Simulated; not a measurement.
# C₂H₆INSi: reading failed and doubtful runs

Aim: try 3 inputs for C₂H₆INSi as typed, read how each ends, and find what has to change.

Program: an electronic-structure code, Gaussian basis. Level of theory: the settings change from run to run. These are calculated values, not measurements.

**1. The geometry**

The structure was relaxed beforehand with PBE0-D4 in a triple-zeta def2 set. I takes a core potential in def2 sets; no spin-orbit term is included.

SMILES `C[SiH](I)C=N`, 11 atoms, charge 0, spin multiplicity 1.

Atoms are counted from 1 here; the program's logs count them from 0.

Bond lengths: C1–Si2 1.852 Å, C1–H6 1.091 Å, C1–H7 1.093 Å, C1–H8 1.091 Å, Si2–I3 2.455 Å, Si2–C4 1.886 Å, Si2–H9 1.486 Å, C4–N5 1.269 Å, C4–H10 1.100 Å, N5–H11 1.023 Å. Angles: Si2–C1–H6 110.1°, Si2–C1–H7 109.3°, Si2–C1–H8 110.9°, H6–C1–H7 108.1°, H6–C1–H8 109.1°, H7–C1–H8 109.2°, C1–Si2–I3 111.1°, C1–Si2–C4 111.4°, C1–Si2–H9 113.0°, I3–Si2–C4 105.8°, I3–Si2–H9 105.8°, C4–Si2–H9 109.4°, Si2–C4–N5 117.9°, Si2–C4–H10 119.3°, N5–C4–H10 122.8°, C4–N5–H11 111.8°.

As a file:

```xyz
11

C    -0.2948    1.5327   -0.4577
Si    0.1888    0.2538    0.7915
I    -1.5283    0.0260    2.5317
C     0.3502   -1.4511    0.0022
N     0.2079   -1.5387   -1.2558
H    -1.2348    1.2540   -0.9363
H     0.4757    1.5924   -1.2306
H    -0.4087    2.5114    0.0112
H     1.4472    0.5877    1.5072
H     0.5524   -2.3235    0.6412
H     0.3097   -2.5018   -1.5841
```

**2. Attempt 1**

Input file in.yaml:

```yaml
crystal:
  periodic: [false, false, false]
  atoms:
    - {symbol: C, position_ang: [-0.294815, 1.532737, -0.457715]}
    - {symbol: Si, position_ang: [0.188758, 0.253846, 0.791486]}
    - {symbol: I, position_ang: [-1.528315, 0.026025, 2.531705]}
    - {symbol: C, position_ang: [0.350236, -1.451080, 0.002224]}
    - {symbol: N, position_ang: [0.207910, -1.538693, -1.255839]}
    - {symbol: H, position_ang: [-1.234795, 1.253980, -0.936258]}
    - {symbol: H, position_ang: [0.475710, 1.592394, -1.230590]}
    - {symbol: H, position_ang: [-0.408660, 2.511436, 0.011183]}
    - {symbol: H, position_ang: [1.447178, 0.587679, 1.507178]}
    - {symbol: H, position_ang: [0.552355, -2.323523, 0.641180]}
    - {symbol: H, position_ang: [0.309738, -2.501800, -1.584056]}
basis:
  gaussian: {orbitals: def2-TZVP, final_grid: {core_spheres: 20, valence_spheres: 16, degree: 47}}
magnetization: {spin_polarized: true, initial_magnetization: 2}
hamiltonian: {xc: {name: M06-2X}, pseudopotentials: {relativity: none}}
output: {forces: true}
```

Command:

```
dft run in.yaml --threads 4 --pin off --events-out ev --progress --plain --max-ram 10444MiB
```

Log:

```text
Error: YAML parse error: error: line 18 column 19: hamiltonian.xc: no functional is named "M06-2X"; the names, which are not case-sensitive, are SVWN5, SPW92, PBE, PBE0, PBEsol, revPBE, revPBE0, RPBE, rPW86-PBE, HSE06, wPBEh, LC-wPBE, HISS, HF, BLYP, B3LYP, B3LYP5, BHLYP, CAM-B3LYP, r2SCAN, r2SCANh, r2SCAN0, r2SCAN50, B97, wB97, wB97X, wB97X-V, B97M-V, wB97M-V, B2PLYP, B2GP-PLYP, PBE0-DH, PBE-QIDH
  --> <input>:18:19
   |
16 |   gaussian: {orbitals: def2-TZVP, final_grid: {core_spheres: 20, valence_spheres: 1…
17 | magnetization: {spin_polarized: true, initial_magnetization: 2}
18 | hamiltonian: {xc: {name: M06-2X}, pseudopotentials: {relativity: none}}
   |                   ^ hamiltonian.xc: no functional is named "M06-2X"; the names, which are not case-sensitive, are SVWN5, SPW92, PBE, PBE0, PBEsol, revPBE, revPBE0, RPBE, rPW86-PBE, HSE06, wPBEh, LC-wPBE, HISS, HF, BLYP, B3LYP, B3LYP5, BHLYP, CAM-B3LYP, r2SCAN, r2SCANh, r2SCAN0, r2SCAN50, B97, wB97, wB97X, wB97X-V, B97M-V, wB97M-V, B2PLYP, B2GP-PLYP, PBE0-DH, PBE-QIDH
19 | output: {forces: true}
   |
```

Wall time 0.05 s (4 threads of Intel Xeon at 2.80GHz, shared host).

Diagnosis: The program refused the input. The method's name isn't one that the program takes here. It also asks for charge 0 and multiplicity 3, another species or state than the molecule above. Fix: name a functional that the program knows, and set charge and spin to those of the species named.

**3. Attempt 2**

Input file in.yaml:

```yaml
crystal:
  periodic: [false, false, false]
  atoms:
    - {symbol: C, position_ang: [-0.294815, 1.532737, -0.457715]}
    - {symbol: Si, position_ang: [0.188758, 0.253846, 0.791486]}
    - {symbol: I, position_ang: [-1.528315, 0.026025, 2.531705]}
    - {symbol: C, position_ang: [0.350236, -1.451080, 0.002224]}
    - {symbol: N, position_ang: [0.207910, -1.538693, -1.255839]}
    - {symbol: H, position_ang: [0.525710, 1.892394, -0.930590]}
    - {symbol: H, position_ang: [0.475710, 1.592394, -1.230590]}
    - {symbol: H, position_ang: [-0.408660, 2.511436, 0.011183]}
    - {symbol: H, position_ang: [1.447178, 0.587679, 1.507178]}
    - {symbol: H, position_ang: [0.552355, -2.323523, 0.641180]}
    - {symbol: H, position_ang: [0.309738, -2.501800, -1.584056]}
basis:
  gaussian: {orbitals: ANO-RCC-VTZP}
hamiltonian: {xc: {name: wB97X}}
scf: {lower_state_search: off}
output: {forces: true}
```

Launched as before.

Log, cut to the lines that bear on the results:

```text
Functional definition: wB97X
  name "wB97X"
  cite "Chai & Head-Gordon, J. Chem. Phys. 128, 084106 (2008) doi:10.1063/1.2834918"
  cite "Becke, J. Chem. Phys. 107, 8554 (1997) doi:10.1063/1.475007"
[...]
  # The coefficients of nought are those of the uniform gas.
[...]
      + exact_x_lr(omega)
[...]
      + integral(e_c_pw_opposite_spin*poly(b97_u_opposite, 1, cos1, cos2, cos3, cos4))
[...]
2127 factors; their error is unknown
479 factors; integrals over basis functions are off by at most 8.0e-6 eV
[...]
mean field -205182.44762999 eV, -7540.3158727439 hartree, gradient 5.1e-6 eV, S^2 0.000000; 0 other end points of the search recorded, 0 dependent functions left out
[...]
reference -205182.44757421 eV, -7540.3158706941 hartree; 46, 46 occupied and 230, 230 virtual orbitals, 2127 factors
Total energy: -205182.44757421 eV, -7540.3158706941 hartree
Relativity: scalar
[...]
Atom 2 at    -1.528315     0.026025     2.531705 Å, force     0.081999     0.146574    -0.174115 eV/Å
Atom 3 at     0.350236    -1.451080     0.002224 Å, force    -0.007650     0.005179     0.000242 eV/Å
Atom 4 at     0.207910    -1.538693    -1.255839 Å, force     0.155657    -0.158092    -0.002932 eV/Å
Atom 5 at     0.525710     1.892394    -0.930590 Å, force    10.084686    31.742846    28.153008 eV/Å
Atom 6 at     0.475710     1.592394    -1.230590 Å, force    -5.121671   -30.252320   -31.412168 eV/Å
Atom 7 at    -0.408660     2.511436     0.011183 Å, force    -0.493491    -0.053998    -0.258620 eV/Å
Atom 8 at     1.447178     0.587679     1.507178 Å, force     0.018786    -0.216788     0.155434 eV/Å
Atom 9 at     0.552355    -2.323523     0.641180 Å, force    -0.033585     0.033045    -0.089253 eV/Å
Atom 10 at     0.309738    -2.501800    -1.584056 Å, force    -0.014063     0.115428     0.057343 eV/Å
Dipole moment:     0.593623    -0.008377    -0.129000 e Å
Checks for a lower state left out: stability, starts, cluster_reference, orbital_swaps, neighbouring_geometries, increment
```

Run time: 24 s. Hardware: 4 threads of Intel Xeon at 2.80GHz, shared host; peak memory 1.8 GiB.

What is wrong: The run converged, but a converged run isn't a right one. One atom was put on top of another. The shortest distance is 0.43 Å (H6–H7), against 1.02 Å in the relaxed molecule. Its energy is no property of the relaxed molecule. Fix: restore the atom's position.

**4. Attempt 3**

Input file in.yaml:

```yaml
crystal:
  periodic: [false, false, false]
  atoms:
    - {symbol: C, position_ang: [-0.286342, 1.590889, -0.430148]}
    - {symbol: Si, position_ang: [0.156180, 0.291987, 0.858781]}
    - {symbol: I, position_ang: [-1.526922, 0.032197, 2.532704]}
    - {symbol: C, position_ang: [0.351510, -1.391197, 0.019577]}
    - {symbol: N, position_ang: [0.238741, -1.574455, -1.265861]}
    - {symbol: H, position_ang: [-1.214855, 1.244669, -0.923024]}
    - {symbol: H, position_ang: [0.454743, 1.651339, -1.195983]}
    - {symbol: H, position_ang: [-0.355121, 2.513754, 0.014707]}
    - {symbol: H, position_ang: [1.406770, 0.590550, 1.478061]}
    - {symbol: H, position_ang: [0.558541, -2.308217, 0.631217]}
    - {symbol: H, position_ang: [0.245356, -2.472505, -1.624715]}
basis:
  gaussian: {orbitals: def2-TZVP, nuclear_model: gaussian}
hamiltonian: {xc: {name: wB97X-D}, dispersion: d3bj}
output: {forces: true}
```

The command is unchanged.

Log:

```text
Error: YAML parse error: error: line 17 column 19: hamiltonian.xc: no functional is named "wB97X-D"; the names, which are not case-sensitive, are SVWN5, SPW92, PBE, PBE0, PBEsol, revPBE, revPBE0, RPBE, rPW86-PBE, HSE06, wPBEh, LC-wPBE, HISS, HF, BLYP, B3LYP, B3LYP5, BHLYP, CAM-B3LYP, r2SCAN, r2SCANh, r2SCAN0, r2SCAN50, B97, wB97, wB97X, wB97X-V, B97M-V, wB97M-V, B2PLYP, B2GP-PLYP, PBE0-DH, PBE-QIDH
  --> <input>:17:19
   |
15 | basis:
16 |   gaussian: {orbitals: def2-TZVP, nuclear_model: gaussian}
17 | hamiltonian: {xc: {name: wB97X-D}, dispersion: d3bj}
   |                   ^ hamiltonian.xc: no functional is named "wB97X-D"; the names, which are not case-sensitive, are SVWN5, SPW92, PBE, PBE0, PBEsol, revPBE, revPBE0, RPBE, rPW86-PBE, HSE06, wPBEh, LC-wPBE, HISS, HF, BLYP, B3LYP, B3LYP5, BHLYP, CAM-B3LYP, r2SCAN, r2SCANh, r2SCAN0, r2SCAN50, B97, wB97, wB97X, wB97X-V, B97M-V, wB97M-V, B2PLYP, B2GP-PLYP, PBE0-DH, PBE-QIDH
18 | output: {forces: true}
   |
```

It took 0.05 s on 4 threads of Intel Xeon at 2.80GHz, shared host.

What is wrong: Refused before any calculation. The method's name isn't one that the program takes here. Its coordinates are also moved off the relaxed structure (shortest distance 0.97 Å, against 1.02 Å), and have to be restored too. To mend it, name a functional that the program knows.

**5. Summary**

```tsv
attempt	level	ended	cause	time
1	M06-2X/def2-TZVP	refused	the method's name isn't one that the program takes here	0.05 s
2	wB97X/ANO-RCC-VTZP	converged	one atom was put on top of another	24 s
3	wB97X-D/def2-TZVP	refused	the method's name isn't one that the program takes here	0.05 s
```

2 refused, 1 converged. A refusal costs next to no computing time. The dangerous case is the input that converges on a wrong geometry, charge, spin, basis or grid: often only a look at the input shows it.
